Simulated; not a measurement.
# C: stress in a strained cell

Aim: deform C (equal xx and yy strain of +3 %) and compute stress, forces and field gradients with LAPW, PAW and all-electron datasets made for the crystal.

Method: DFT PBE, scalar-relativistic.

### Step 1. The structure to begin with

Symmetry: Fd-3m, No. 227, cubic system. Conventional cell: a = 3.567 Å, b = 3.567 Å, c = 3.567 Å, α = 90.00°, β = 90.00°, γ = 90.00°. Around C (site symmetry -43m) lie 4 C at 1.54 Å.

Coordinates:

```
C
1.0
     0.00000    1.78340    1.78340
     1.78340    0.00000    1.78340
     1.78340    1.78340    0.00000
C
2
Direct
  0.50000 0.50000 0.50000
  0.75000 0.75000 0.75000
```

Atoms are numbered in the order of the input: C1, C2.

### Step 2. After the deformation

Space group Fd-3m before, I4_1/amd after.

### Step 3. All-electron LAPW

The input, input.yaml:

```yaml
crystal:
  lattice:
    - [0.0, 1.836902, 1.7834]
    - [1.836902, 0.0, 1.7834]
    - [1.836902, 1.836902, 0.0]
  atoms:
    - { symbol: C, position: [0.5, 0.5, 0.5] }
    - { symbol: C, position: [0.75, 0.75, 0.75] }
kpoints:
  mp_grid: { grid: [20, 20, 20] }
  band_path:
    path:
      - [0.0, 0.0, 0.0]
      - [0.0, 0.5, 0.5]
      - [0.25, 0.75, 0.5]
      - [0.0, 0.5, 0.0]
      - [0.0, 0.0, 0.0]
      - [0.5, 0.5, 0.0]
      - [0.3826125, 0.6173875, 0.0]
      - [-0.3826125, 0.3826125, 0.0]
      - [0.0, 0.0, 0.0]
    npoints: 5
scf:
  occupations: { method: fermi_dirac, width: 0.08 }
hamiltonian:
  xc: pbe
  pseudopotentials: { kind: all_electron, lapw: { basis_error: 0.0005 } }
output:
  forces: true
  stress: true
  eigenvalues: true
```

Launch:

```sh
$ dft run input.yaml --threads 1 --pin off --max-ram 3072MiB --backend cpu --events-out ev --progress --plain --runs-dir out
```

What it wrote (excerpt; [...] marks lines left out):

```text
LAPW: plane waves up to 11.123 Å⁻¹, error target 5.0e-4 eV per atom; small_component_spin mean_spin; C in spheres of 0.788 Å, 6 of its electrons in bands, Dirac shells []
[...]
Pseudopotentials: kind: all_electron
Pseudopotential: C, LAPW, valence charge 6, Koelling and Harmon's equation, gaussian nucleus
Functional definition: PBE
[...]
Crystal: 2 atoms, lattice volume = 12.035 Å³
Basis set: ecut = 471.4113371273216 eV, 283 PW (Γ), exchange–correlation at level 2
Bands: 10, of which v1, the nominal top of the filled ones, is band 6 counted from 1 (5 counted from 0)
Symmetry: 16 space group operations
Space group: I41/amd (ITA 141), of the structure as read, at distance tolerance 2.3e-5 Å
k-points: 641 of 8000
[...]
SCF iter   1: F=—  HF=-2073.908602 eV  |F-HF|=—  |Δ(HF+E_count)|=         —  Δρ=1.22e-1  dr2=1.29e0  ethr=1.07e-2  ⟨swp⟩=2.0  Hψ=47406  notcnv=0
[...]
the basis was enlarged: its passes take 71.0 KiB over the memory plan, 1 of 1 planned eigensolver slots
SCF iter   5: F=-2073.404024 eV  HF=-2073.404024 eV  |F-HF|=6.34e-8  |Δ(HF+E_count)|=   6.28e-6  Δρ=3.02e-5  dr2=3.00e-8  ethr=2.12e-8  ⟨swp⟩=3.0  Hψ=16658  notcnv=0
[...]
NSCF: frozen V_eff on 41 k-points
SCF converged after 5 iterations
Free energy (F): -2073.404024 eV
[...]
E sigma→0 (E₀):  -2073.404024 eV
Fermi energy:    14.454362 eV
[...]
--- Forces (eV/Å), atoms counted from 1 ---
  atom   1  C     -0.00000000     0.00000000     0.00000000
  atom   2  C      0.00000000     0.00000000    -0.00000000
[...]
--- Stress (GPa, compression-positive) ---
      -29.889479      -0.000000      -0.000000
       -0.000000     -29.889479       0.000000
       -0.000000       0.000000      -4.872347
  P = ⅓ Tr σ = -21.5504 GPa (-215.504 kbar)
--- Band table (eV; the first three rows and the last of 641) ---
  k-point 0: bands = ["-253.3841", "-253.3752", "-8.1227", "12.4312", "12.4312", "12.8446", "17.7760", "18.1320", "18.1320", "24.5634"]
[...]
```

Run time: 21 s. Hardware: 1 thread of Intel Xeon 6975P-C (Granite Rapids), shared host; peak memory 0.69 GiB.

In short: pressure -21.55 GPa; gap 3.29 eV.

### Step 4. PAW with frozen cores

The input, input.yaml:

```yaml
crystal:
  lattice:
    - [0.0, 1.836902, 1.7834]
    - [1.836902, 0.0, 1.7834]
    - [1.836902, 1.836902, 0.0]
  atoms:
    - { symbol: C, position: [0.5, 0.5, 0.5] }
    - { symbol: C, position: [0.75, 0.75, 0.75] }
kpoints:
  mp_grid: { grid: [20, 20, 20] }
scf:
  occupations: { method: fermi_dirac, width: 0.08 }
hamiltonian:
  xc: pbe
  pseudopotentials: { kind: paw }
output:
  forces: true
  stress: true
  eigenvalues: true
  efg: { contact_densities: true }
  write_density: true
  write_potential: true
  elf: true
  volumetric_format: npy
```

Launch:

```sh
$ dft run input.yaml --threads 1 --pin off --max-ram 3072MiB --backend cpu --events-out ev --progress --plain --runs-dir out
```

What it wrote (excerpt; [...] marks lines left out):

```text
[...]
Pseudopotentials: kind: paw
Pseudopotential: C, paw, valence charge 4, recommended cutoff 420 eV (normal)
[... 1 set-up line as earlier in the session ...]
[...]
Crystal: 2 atoms, lattice volume = 12.035 Å³
Basis set: ecut = 420 eV, 257 PW (Γ), exchange–correlation on 36×36×36 points (8 copies of the dense FFT grid, shifted against one another)
Bands: 8, of which v1, the nominal top of the filled ones, is band 4 counted from 1 (3 counted from 0)
[... 2 set-up lines as earlier in the session ...]
k-points: 641 of 8000
[...]
SCF iter   1: F=—  HF=-501.551914 eV  |F-HF|=—  |Δ(HF+E_count)|=         —  Δρ=2.48e-3  dr2=4.20e-4  ethr=1.77e-3  ⟨swp⟩=4.6  Hψ=32893  notcnv=0
[...]
E sigma→0 (E₀):  -501.551854 eV
Fermi energy:    14.158470 eV
[...]
--- Forces (eV/Å), atoms counted from 1 ---
  atom   1  C     -0.00000000     0.00000000     0.00000000
  atom   2  C      0.00000000     0.00000000    -0.00000000
[...]
--- Stress (GPa, compression-positive) ---
      -29.820701       0.000000      -0.000000
        0.000000     -29.820701      -0.000000
       -0.000000      -0.000000      -4.826133
  P = ⅓ Tr σ = -21.4892 GPa (-214.892 kbar)
--- PAW observables at the nuclei: V_zz in 10²¹ V/m², potentials from the cell's mean, atoms counted from 1 ---
  atom   1  C  V_zz =    -0.128492   η = 0.0000   by run symmetry: allowed
            electrostatic potential = -417.919634 V   contact ρ = 866.379793 e/Å³
  atom   2  C  V_zz =    -0.128492   η = 0.0000   by run symmetry: allowed
            electrostatic potential = -417.919634 V   contact ρ = 866.379793 e/Å³
--- Band table (eV; the first three rows and the last of 641) ---
  k-point 0: bands = ["-8.4251", "12.1329", "12.1329", "12.5477", "17.4763", "17.8326", "17.8326", "24.2168"]
[...]
```

Wall time 3.6 s (1 thread of Intel Xeon 6975P-C (Granite Rapids), shared host); peak memory 0.42 GiB.

Result: pressure -21.49 GPa; gap on the k mesh 3.29 eV; Vzz C1 -0.13 (η = 0.00) (10²¹ V/m²).

The fields are shown in the conventional cell of this run's space group, carried over from its grid by interpolation.

Density in a lattice plane of the grid's cell (edges 2.60 and 3.57 Å, at 0.000 of the third edge), which holds C.

Values in e/Å³, 12 rows by 8 columns:
```
0.11 0.12 0.14 0.20 0.23 0.20 0.14 0.12
0.22 0.19 0.14 0.11 0.11 0.11 0.14 0.19
0.54 0.41 0.23 0.12 0.08 0.12 0.23 0.41
1.15 0.85 0.41 0.17 0.11 0.17 0.41 0.85
1.69 1.35 0.73 0.34 0.23 0.34 0.73 1.35
1.74 1.70 1.15 0.66 0.52 0.66 1.15 1.70
1.69 1.74 1.47 1.24 1.15 1.24 1.47 1.74
1.15 1.24 1.49 1.79 1.74 1.79 1.49 1.24
0.54 0.67 1.14 1.69 1.75 1.69 1.14 0.67
0.22 0.33 0.73 1.36 1.74 1.36 0.73 0.33
0.11 0.18 0.42 0.85 1.15 0.85 0.42 0.18
0.08 0.11 0.22 0.40 0.52 0.40 0.22 0.11
```
Columns run along the first of these edges and rows up along the second, over one cell in 8 and 12 even steps from the bottom left corner. Atoms in the plane (fractional): C at (0.00, 0.50), C at (0.50, 0.25).

ELF in the same plane.

Ten even steps from '0' (0.02) to '9' (0.93):
```
000000122222100000
000000001110000000
110000000000000001
322100000000000122
544321000000012344
665432100000123456
666543210001234566
344554321112345544
012466543234566421
002578765556787520
024799987678999742
357999987678999975
678999975357999987
678999742124799987
556787530003578765
234566431113466543
112345544344554321
001234566666543210
000123456665432100
000012344544321000
```
Columns run along the first of these edges and rows up along the second, over one cell in 18 and 20 even steps from the bottom left corner. Atoms in the plane (fractional): C at (0.00, 0.50), C at (0.50, 0.25).

Both are smooth fields of the valence electrons: close to the nuclei they are not physical.

Maxima of ELF outside the ion cores: 0.94 on the C–C line, 0.7 Å from C.

### Step 5. Datasets made for this crystal

Edit input.yaml of step 4 so:

```diff
@@ -14,3 +14,3 @@
   xc: pbe
-  pseudopotentials: { kind: paw }
+  pseudopotentials: { kind: all_electron, datasets: crystal }
 output:
@@ -20,5 +20 @@
   efg: { contact_densities: true }
-  write_density: true
-  write_potential: true
-  elf: true
-  volumetric_format: npy
```

Launch:

```sh
$ dft run input.yaml --threads 1 --pin off --max-ram 3072MiB --backend cpu --events-out ev --progress --plain --runs-dir out
```

What it wrote (excerpt; [...] marks lines left out):

```text
[...]
[... 1 set-up line as earlier in the session ...]
Pseudopotential: C, paw, valence charge 4, recommended cutoff 520 eV (normal), Koelling and Harmon's equation, gaussian nucleus
[... 1 set-up line as earlier in the session ...]
[...]
Crystal: 2 atoms, lattice volume = 12.035 Å³
Basis set: ecut = 520 eV, 331 PW (Γ), exchange–correlation on 40×40×40 points (8 copies of the dense FFT grid, shifted against one another)
Bands: 8, of which v1, the nominal top of the filled ones, is band 4 counted from 1 (3 counted from 0)
[... 2 set-up lines as earlier in the session ...]
k-points: 641 of 8000
[...]
SCF iter   1: F=—  HF=-2073.728139 eV  |F-HF|=—  |Δ(HF+E_count)|=         —  Δρ=1.33e-1  dr2=1.45e0  ethr=1.77e-2  ⟨swp⟩=2.0  Hψ=30882  notcnv=0
[...]
  The terms above E_closure are by the made datasets' own strengths, without shells solved beside the bands.
--- Forces (eV/Å), atoms counted from 1 ---
  atom   1  C     -0.00000000     0.00000000     0.00000000
  atom   2  C      0.00000000     0.00000000    -0.00000000
[...]
--- Stress (GPa, compression-positive) ---
      -29.890481       0.000000      -0.000000
        0.000000     -29.890481      -0.000000
       -0.000000      -0.000000      -4.871646
  P = ⅓ Tr σ = -21.5509 GPa (-215.509 kbar)
--- PAW observables at the nuclei: V_zz in 10²¹ V/m², potentials from the cell's mean, atoms counted from 1 ---
  atom   1  C  V_zz =    -0.116151   η = 0.0000   by run symmetry: allowed
            electrostatic potential = -417.977276 V   contact ρ = 866.522940 e/Å³
  atom   2  C  V_zz =    -0.116151   η = 0.0000   by run symmetry: allowed
            electrostatic potential = -417.977276 V   contact ρ = 866.522940 e/Å³
--- Band table (eV; the first three rows and the last of 641) ---
  k-point 0: bands = ["-8.1227", "12.4311", "12.4311", "12.8446", "17.7760", "18.1320"]
[...]
```

Run time: 15 s. Hardware: 1 thread of Intel Xeon 6975P-C (Granite Rapids), shared host; peak memory 0.65 GiB.

In short: pressure -21.55 GPa; gap on the k mesh 3.29 eV; Vzz C1 -0.12 (η = 0.00) (10²¹ V/m²).

### Step 6. Side by side

Stress (GPa, compression positive):

| method | xx | yy | zz | yz | xz | xy |
| --- | --- | --- | --- | --- | --- | --- |
| LAPW | -29.89 | -29.89 | -4.87 | 0.00 | 0.00 | 0.00 |
| PAW | -29.82 | -29.82 | -4.83 | 0.00 | 0.00 | 0.00 |
| crystal datasets | -29.89 | -29.89 | -4.87 | 0.00 | 0.00 | 0.00 |

| method | pressure (GPa) | gap on the k mesh (eV) | Vzz C1 (10²¹ V/m²) | SCF cycles, all passes |
| --- | --- | --- | --- | --- |
| LAPW | -21.55 | 3.29 | – | 5 |
| PAW | -21.49 | 3.29 | -0.13 | 6 |
| crystal datasets | -21.55 | 3.29 | -0.12 | 6 |

### Step 7. What came out

| quantity | value |
| --- | --- |
| pressure | LAPW -21.55, PAW -21.49, crystal datasets -21.55 GPa |
| largest shear or deviatoric stress (LAPW) | 16.68 GPa |

**Reading.** The largest part of the stress beyond the pressure is 16.68 GPa in size, in the zz component; the atoms are carried along and not relaxed. No run of the undeformed cell stands beside it, so the pressure holds what the given cell had before the change. PAW: stress within 0.07 GPa of LAPW. Crystal datasets: stress within 0.01 GPa of LAPW.
